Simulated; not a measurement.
# TaTi3 (Fm-3m): further runs

One crystal, TaTi3, is run at these levels: PBEsol; tasks: single point.

Program: an electronic-structure code. These are calculated values, not measurements. Logs are shortened: lines on timing, memory, paths and dates and some standing lists are left out, and cuts for length are marked.

## 1. The structure

It takes space group Fm-3m (No. 225, cubic). Conventional cell: a = 6.533 Å, b = 6.533 Å, c = 6.533 Å, α = 90.00°, β = 90.00°, γ = 90.00°. Ta (site symmetry m-3m) is surrounded by 8 Ti at 2.83 Å. Ti (site symmetry m-3m) is surrounded by 8 Ti at 2.83 Å. Around Ti (site symmetry -43m) lie 4 Ti at 2.83 Å and 4 Ta at 2.83 Å.

The cell comes from a database or a generator and needn't be the stable form of this composition.

## 2. Single point, PBEsol, 16.38 Å³/atom (volume scaled by 0.94)

File input.yaml:

```yaml
crystal:
  lattice:
    - [0.0, 3.1998454525, 3.1998454525]
    - [3.1998454525, 0.0, 3.1998454525]
    - [3.1998454525, 3.1998454525, 0.0]
  atoms:
    - { symbol: Ta, position: [0.0, 0.0, 0.0] }
    - { symbol: Ti, position: [0.5, 0.5, 0.5] }
    - { symbol: Ti, position: [0.75, 0.75, 0.75] }
    - { symbol: Ti, position: [0.25, 0.25, 0.25] }
kpoints:
  mp_grid: { grid: [7, 7, 7] }
scf:
  occupations: { method: fermi_dirac, width: 0.05 }
hamiltonian:
  xc: pbesol
  pseudopotentials: { kind: all_electron, lapw: { basis_error: 0.001 } }
output:
  forces: true
  stress: true
  eigenvalues: true
```

Potentials or basis: all-electron LAPW, scalar-relativistic.

Launch:

```sh
$ dft run input.yaml --threads 2 --pin off --max-ram 8192MiB --backend cpu --events-out ev --progress --plain --runs-dir out
```

Log:

```text
Warning: RAYON_NUM_THREADS=2 ignored (pool sized by the plan → 2); use --threads N
LAPW: plane waves up to 8.221 Å⁻¹, error target 1.0e-3 eV per atom; small_component_spin mean_spin; Ti in spheres of 1.332 Å, 12 of its electrons in bands, Dirac shells []; Ta in spheres of 1.440 Å, 37 of its electrons in bands, Dirac shells [] (how accurate: hamiltonian.pseudopotentials.lapw.basis_error, Limitations)
Engine: dft, aarch64-unknown-linux-gnu
Pseudopotentials: kind: all_electron
Pseudopotential: Ta, LAPW, valence charge 37, lapw/all_electron/scalar/gaussian/Ta, Koelling and Harmon's equation, gaussian nucleus
Pseudopotential: Ti, LAPW, valence charge 12, lapw/all_electron/scalar/gaussian/Ti, Koelling and Harmon's equation, gaussian nucleus
Functional definition: PBEsol
  exchange = pbesol_x
  correlation = pbesol_c
Crystal: 4 atoms, lattice volume = 65.527 Å³
Basis set: ecut = 257.4881871867277 eV, 609 PW (Γ), exchange–correlation at level 2
Bands: 44, of which v1, the nominal top of the filled ones, is band 37 counted from 1 (36 counted from 0)
Symmetry: 48 space group operations
Space group: Fm-3m (ITA 225), of the structure as read, at distance tolerance 4.0e-5 Å
k-points: 20 of 343
Non-local potential: Ta, projectors of the file, none
Non-local potential: Ti, projectors of the file, none
Initial density: superposition of atomic densities (chi_scale 0.1, normalization cell, long waves kept (reshape's long-wave potential 0.00 eV rms))
Initial wavefunctions: plane waves of lowest kinetic energy (no species holds an atomic orbital)
Functional: x = pbesol(κ = 0.804, μ = 0.12345679012345678), c = pbesol(β = 0.046)
iter 1 solved again at ethr=5.83e-4 eV; its pass at ethr=1.00e-1 eV (dr2=4.26e-1 eV) is discarded
SCF iter   1: F=—  HF=-494066.423666 eV  |F-HF|=—  |Δ(HF+E_count)|=         —  Δρ=2.71e-2  dr2=4.27e-1  ethr=5.83e-4  ⟨swp⟩=2.1  Hψ=5692  notcnv=0
preconditioner: auto → Kerker (q_TF=auto, 2.778 Å⁻¹)  [metal: Δε(μ)=0.031 eV  Ē_g=20.849 eV  σ=0.050 eV  W_gap=0.15  n_scr=26 (ndim 8)  ℏωp=34.0 eV  f_vac=0.000  D(μ)=8.60/eV (n_scr^D=136)]
SCF iter   2: F=—  HF=-494065.966403 eV  |F-HF|=—  |Δ(HF+E_count)|=   4.57e-1  Δρ=2.80e-2  dr2=1.41e0  ethr=5.83e-4  ⟨swp⟩=3.0  Hψ=3072  notcnv=0
SCF iter   3: F=—  HF=-494065.917095 eV  |F-HF|=—  |Δ(HF+E_count)|=   4.93e-2  Δρ=2.43e-2  dr2=8.92e-1  ethr=5.83e-4  ⟨swp⟩=2.8  Hψ=2922  notcnv=0
SCF iter   4: F=—  HF=-494065.781703 eV  |F-HF|=—  |Δ(HF+E_count)|=   1.35e-1  Δρ=1.29e-2  dr2=2.21e-1  ethr=5.83e-4  ⟨swp⟩=2.0  Hψ=2786  notcnv=0
SCF iter   5: F=—  HF=-494065.750924 eV  |F-HF|=—  |Δ(HF+E_count)|=   3.08e-2  Δρ=6.19e-3  dr2=3.87e-2  ethr=3.03e-4  ⟨swp⟩=2.0  Hψ=2713  notcnv=0
SCF iter   6: F=—  HF=-494065.746626 eV  |F-HF|=—  |Δ(HF+E_count)|=         —  Δρ=2.44e-3  dr2=4.26e-3  ethr=5.30e-5  ⟨swp⟩=2.0  Hψ=2778  notcnv=0
the basis was enlarged: its passes take 52.9 KiB over the memory plan, 2 of 2 planned eigensolver slots
SCF iter   7: F=—  HF=-494065.746662 eV  |F-HF|=—  |Δ(HF+E_count)|=   3.58e-5  Δρ=1.07e-3  dr2=1.14e-3  ethr=5.84e-6  ⟨swp⟩=2.0  Hψ=2777  notcnv=0
SCF iter   8: F=—  HF=-494065.746724 eV  |F-HF|=—  |Δ(HF+E_count)|=   6.21e-5  Δρ=3.47e-4  dr2=1.32e-4  ethr=1.56e-6  ⟨swp⟩=2.0  Hψ=2777  notcnv=0
iter 9 solved again at ethr=1.58e-8 eV; its pass at ethr=1.82e-7 eV (dr2=1.16e-5 eV) is discarded
SCF iter   9: F=—  HF=-494065.746704 eV  |F-HF|=—  |Δ(HF+E_count)|=   2.03e-5  Δρ=9.81e-5  dr2=1.16e-5  ethr=1.58e-8  ⟨swp⟩=2.0  Hψ=4594  notcnv=0
SCF iter  10: F=—  HF=-494065.746703 eV  |F-HF|=—  |Δ(HF+E_count)|=   9.10e-7  Δρ=1.79e-5  dr2=3.03e-7  ethr=1.58e-8  ⟨swp⟩=2.0  Hψ=2777  notcnv=0
SCF iter  11: F=—  HF=-494065.746703 eV  |F-HF|=—  |Δ(HF+E_count)|=   1.28e-8  Δρ=1.56e-5  dr2=3.94e-7  ethr=4.15e-10  ⟨swp⟩=2.0  Hψ=2777  notcnv=0
SCF iter  12: F=-494065.746703 eV  HF=-494065.746703 eV  |F-HF|=5.55e-8  |Δ(HF+E_count)|=   6.57e-8  Δρ=4.28e-6  dr2=3.33e-8  ethr=4.15e-10  ⟨swp⟩=2.0  Hψ=2777  notcnv=0
SCF 1 converged in 12 iterations: F = -494065.746703 eV  dr2 = 3.33e-8
SCF converged after 12 iterations
Free energy (F): -494065.746703 eV
Harris-Foulkes:  -494065.746703 eV  (|F-HF|=5.55e-8)
Internal energy: -494065.668109 eV  (E = F + TS)
E sigma→0 (E₀):  -494065.707406 eV
Entropy (-TS):   -0.078594 eV (-19.649 meV/atom)
Fermi energy:    17.607000 eV
--- Per-component energies (eV) ---
  E_band       = -2415.186763
  E_kinetic    = 544041.636435
  E_xc         = -11864.271254
  E_electrostatic = -1026243.033290  (all electrons and nuclei)
  E_smearing   = -0.078594  (= −TS)
  E_closure    = 0.000000  (closes the sum)
  E_atoms      = -494033.974499  (free atoms, spherical and without spin; not in F)
  Σ components = -494065.746703   (vs F -494065.746703, Δ=0.00e0)
  Basis errors (estimates in eV, not in F): energy 1.9e-4 per atom: plane waves 1.5e-4 (8.1e-5 summed), levels above the bands 1.1e-27, relativity 1.5e-8, radial functions 4.0e-5, core shells 1.1e-6; eigenvalues (radial functions only) 1.4e-6; not estimated: angular momenta, meshes, grids; target (lapw.basis_error) 1.0e-3; muffin-tin radii Ti 1.332 Å, Ta 1.440 Å
--- Forces (eV/Å), atoms counted from 1 ---
  atom   1  Ta    -0.00000000     0.00000000     0.00000000
  atom   2  Ti     0.00000000     0.00000000     0.00000000
  atom   3  Ti     0.00000000    -0.00000000     0.00000000
  atom   4  Ti    -0.00000000    -0.00000000     0.00000000
  max |Σ_I F_I| component: 1.39e-17 eV/Å
--- Stress (GPa, compression-positive) ---
        2.888136       0.000000      -0.000000
        0.000000       2.888136      -0.000000
       -0.000000      -0.000000       2.888136
  P = ⅓ Tr σ = 2.8881 GPa (28.881 kbar)
--- Band table (eV; the first three rows and the last of 20) ---
  k-point 0: bands = ["-198.0809", "-198.0809", "-198.0703", "-198.0703", "-198.0703", "-49.2904", "-38.5315", "-38.2237", "-38.2229", "-15.9233", "-15.9233", "-15.9233", "-14.9898", "-14.9898", "-14.9898", "-14.7289", "-14.7289", "-14.7289", "-14.4346", "-14.4346", "-14.4346", "-1.1424", "-1.1424", "-1.1424", "-1.1373", "-1.1373", "-1.1373", "-1.1370", "10.9723", "14.7867", "14.7867", "16.4706", "16.4706", "16.4706", "17.1091", "17.1091", "17.1091", "18.5955", "18.5955", "18.5955", "20.6033", "20.6033", "21.0903", "21.0903"]
  k-point 1: bands = ["-198.0809", "-198.0809", "-198.0703", "-198.0703", "-198.0703", "-49.2903", "-38.5266", "-38.2272", "-38.2249", "-15.9291", "-15.9291", "-15.9277", "-15.0035", "-15.0035", "-15.0019", "-14.7022", "-14.7022", "-14.6555", "-14.4936", "-14.4415", "-14.4415", "-1.1426", "-1.1425", "-1.1425", "-1.1375", "-1.1375", "-1.1373", "-1.1369", "11.2689", "14.9599", "14.9599", "16.2167", "16.4781", "16.4781", "16.9462", "17.1421", "17.1421", "18.4740", "18.4740", "18.8712", "20.5421", "20.5421", "21.0567", "21.0567"]
  k-point 2: bands = ["-198.0809", "-198.0809", "-198.0703", "-198.0703", "-198.0703", "-49.2901", "-38.5148", "-38.2354", "-38.2296", "-15.9417", "-15.9417", "-15.9324", "-15.0290", "-15.0290", "-14.9839", "-14.6418", "-14.6418", "-14.6170", "-14.5497", "-14.4628", "-14.4628", "-1.1432", "-1.1426", "-1.1426", "-1.1379", "-1.1379", "-1.1372", "-1.1366", "12.0942", "15.4303", "15.4303", "15.9301", "16.2592", "16.5747", "16.5747", "17.1241", "17.1241", "18.0879", "18.0879", "19.4147", "19.6817", "20.4870", "20.4870", "20.9554"]
  k-point 19: bands = ["-198.0809", "-198.0809", "-198.0703", "-198.0703", "-198.0703", "-49.2897", "-38.4937", "-38.2452", "-38.2424", "-15.9913", "-15.9630", "-15.9386", "-15.1068", "-14.9767", "-14.9440", "-14.6204", "-14.5950", "-14.5735", "-14.5321", "-14.5131", "-14.4753", "-1.1432", "-1.1429", "-1.1429", "-1.1385", "-1.1383", "-1.1378", "-1.1361", "14.2404", "14.6961", "15.0201", "15.0546", "16.9769", "17.1203", "17.3981", "17.5660", "17.6028", "17.8197", "17.8736", "17.8881", "19.8310", "19.9072", "19.9604", "20.3502"]
```

Wall time 11 s (2 threads of Arm Neoverse V2, shared host); peak memory 0.38 GiB.

Results:

* Free energy: -494065.7467 eV
* Pressure: 2.9 GPa
* Band gap on the k mesh: none (metal or under the smearing width)

## 3. Single point, PBEsol, 16.73 Å³/atom (volume scaled by 0.96)

Changes to input.yaml since step 2:

```diff
@@ -2,5 +2,5 @@
   lattice:
-    - [0.0, 3.1998454525, 3.1998454525]
-    - [3.1998454525, 0.0, 3.1998454525]
-    - [3.1998454525, 3.1998454525, 0.0]
+    - [0.0, 3.2223803179, 3.2223803179]
+    - [3.2223803179, 0.0, 3.2223803179]
+    - [3.2223803179, 3.2223803179, 0.0]
   atoms:
```

Potentials or basis: all-electron LAPW, scalar-relativistic.

Launch:

```sh
$ dft run input.yaml --threads 2 --pin off --max-ram 8192MiB --backend cpu --events-out ev --progress --plain --runs-dir out
```

Wall time 10 s (2 threads of Arm Neoverse V2, shared host); peak memory 0.38 GiB.

Results (log left out):

```yaml
Free_energy: -494065.7591 eV
Pressure: 0.0 GPa
Band_gap_on_the_k_mesh: none (metal or under the smearing width)
```

## 4. Single point, PBEsol, 17.08 Å³/atom (volume scaled by 0.98)

Changes to input.yaml since step 3:

```diff
@@ -2,5 +2,5 @@
   lattice:
-    - [0.0, 3.2223803179, 3.2223803179]
-    - [3.2223803179, 0.0, 3.2223803179]
-    - [3.2223803179, 3.2223803179, 0.0]
+    - [0.0, 3.2446043327, 3.2446043327]
+    - [3.2446043327, 0.0, 3.2446043327]
+    - [3.2446043327, 3.2446043327, 0.0]
   atoms:
```

Launch:

```sh
$ dft run input.yaml --threads 2 --pin off --max-ram 8192MiB --backend cpu --events-out ev --progress --plain --runs-dir out
```

Run time: 10 s. Hardware: 2 threads of Arm Neoverse V2, shared host; peak memory 0.38 GiB.

It converged, with:

- Free energy: -494065.7474 eV
- Pressure: -2.7 GPa
- Band gap on the k mesh: none (metal or under the smearing width)

## 5. Single point, PBEsol, 17.43 Å³/atom

Changes to input.yaml since step 4:

```diff
@@ -2,5 +2,5 @@
   lattice:
-    - [0.0, 3.2446043327, 3.2446043327]
-    - [3.2446043327, 0.0, 3.2446043327]
-    - [3.2446043327, 3.2446043327, 0.0]
+    - [0.0, 3.266528, 3.266528]
+    - [3.266528, 0.0, 3.266528]
+    - [3.266528, 3.266528, 0.0]
   atoms:
```

Launch:

```sh
$ dft run input.yaml --threads 2 --pin off --max-ram 8192MiB --backend cpu --events-out ev --progress --plain --runs-dir out
```

It took 10 s on 2 threads of Arm Neoverse V2, shared host; peak memory 0.38 GiB.

The run converged. Its results:

| Property | Result |
| --- | --- |
| Free energy | -494065.7135 eV |
| Pressure | -5.1 GPa |
| Band gap on the k mesh | none (metal or under the smearing width) |

## 6. Single point, PBEsol, 17.78 Å³/atom (volume scaled by 1.02)

Changes to input.yaml since step 5:

```diff
@@ -2,5 +2,5 @@
   lattice:
-    - [0.0, 3.266528, 3.266528]
-    - [3.266528, 0.0, 3.266528]
-    - [3.266528, 3.266528, 0.0]
+    - [0.0, 3.2881612662, 3.2881612662]
+    - [3.2881612662, 0.0, 3.2881612662]
+    - [3.2881612662, 3.2881612662, 0.0]
   atoms:
```

Potentials or basis: all-electron LAPW, scalar-relativistic.

Launch:

```sh
$ dft run input.yaml --threads 2 --pin off --max-ram 8192MiB --backend cpu --events-out ev --progress --plain --runs-dir out
```

Run time: 11 s. Hardware: 2 threads of Arm Neoverse V2, shared host; peak memory 0.38 GiB.

The run converged. Its results:

```
Free energy            : -494065.6593 eV
Pressure               : -7.3 GPa
Band gap on the k mesh : none (metal or under the smearing width)
```

## 7. Single point, PBEsol, 18.12 Å³/atom (volume scaled by 1.04)

Changes to input.yaml since step 6:

```diff
@@ -2,5 +2,5 @@
   lattice:
-    - [0.0, 3.2881612662, 3.2881612662]
-    - [3.2881612662, 0.0, 3.2881612662]
-    - [3.2881612662, 3.2881612662, 0.0]
+    - [0.0, 3.309513561, 3.309513561]
+    - [3.309513561, 0.0, 3.309513561]
+    - [3.309513561, 3.309513561, 0.0]
   atoms:
```

Launch:

```sh
$ dft run input.yaml --threads 2 --pin off --max-ram 8192MiB --backend cpu --events-out ev --progress --plain --runs-dir out
```

It took 11 s on 2 threads of Arm Neoverse V2, shared host; peak memory 0.38 GiB.

It converged, with:

| Quantity | Value |
| --- | --- |
| Free energy | -494065.5866 eV |
| Pressure | -9.4 GPa |
| Band gap on the k mesh | none (metal or under the smearing width) |

## 8. Single point, PBEsol, 18.47 Å³/atom (volume scaled by 1.06)

Changes to input.yaml since step 7:

```diff
@@ -2,5 +2,5 @@
   lattice:
-    - [0.0, 3.309513561, 3.309513561]
-    - [3.309513561, 0.0, 3.309513561]
-    - [3.309513561, 3.309513561, 0.0]
+    - [0.0, 3.3305938336, 3.3305938336]
+    - [3.3305938336, 0.0, 3.3305938336]
+    - [3.3305938336, 3.3305938336, 0.0]
   atoms:
```

Launch:

```sh
$ dft run input.yaml --threads 2 --pin off --max-ram 8192MiB --backend cpu --events-out ev --progress --plain --runs-dir out
```

Run time: 11 s. Hardware: 2 threads of Arm Neoverse V2, shared host; peak memory 0.38 GiB.

Results (log left out):

```
Free energy            : -494065.4968 eV
Pressure               : -11.2 GPa
Band gap on the k mesh : none (metal or under the smearing width)
```

## 9. For comparison

An earlier run on the cell as given: functional PBEsol; potentials or basis all-electron LAPW, scalar-relativistic; cutoff 245 eV (chosen from the basis error); basis error allowed 0.001 eV/atom; k mesh 7 × 7 × 7; occupations fermi-dirac, width 0.05 eV; no spin polarisation.

* Pressure: -5.1 GPa
* Band gap on the k mesh: none (metal or under the smearing width)
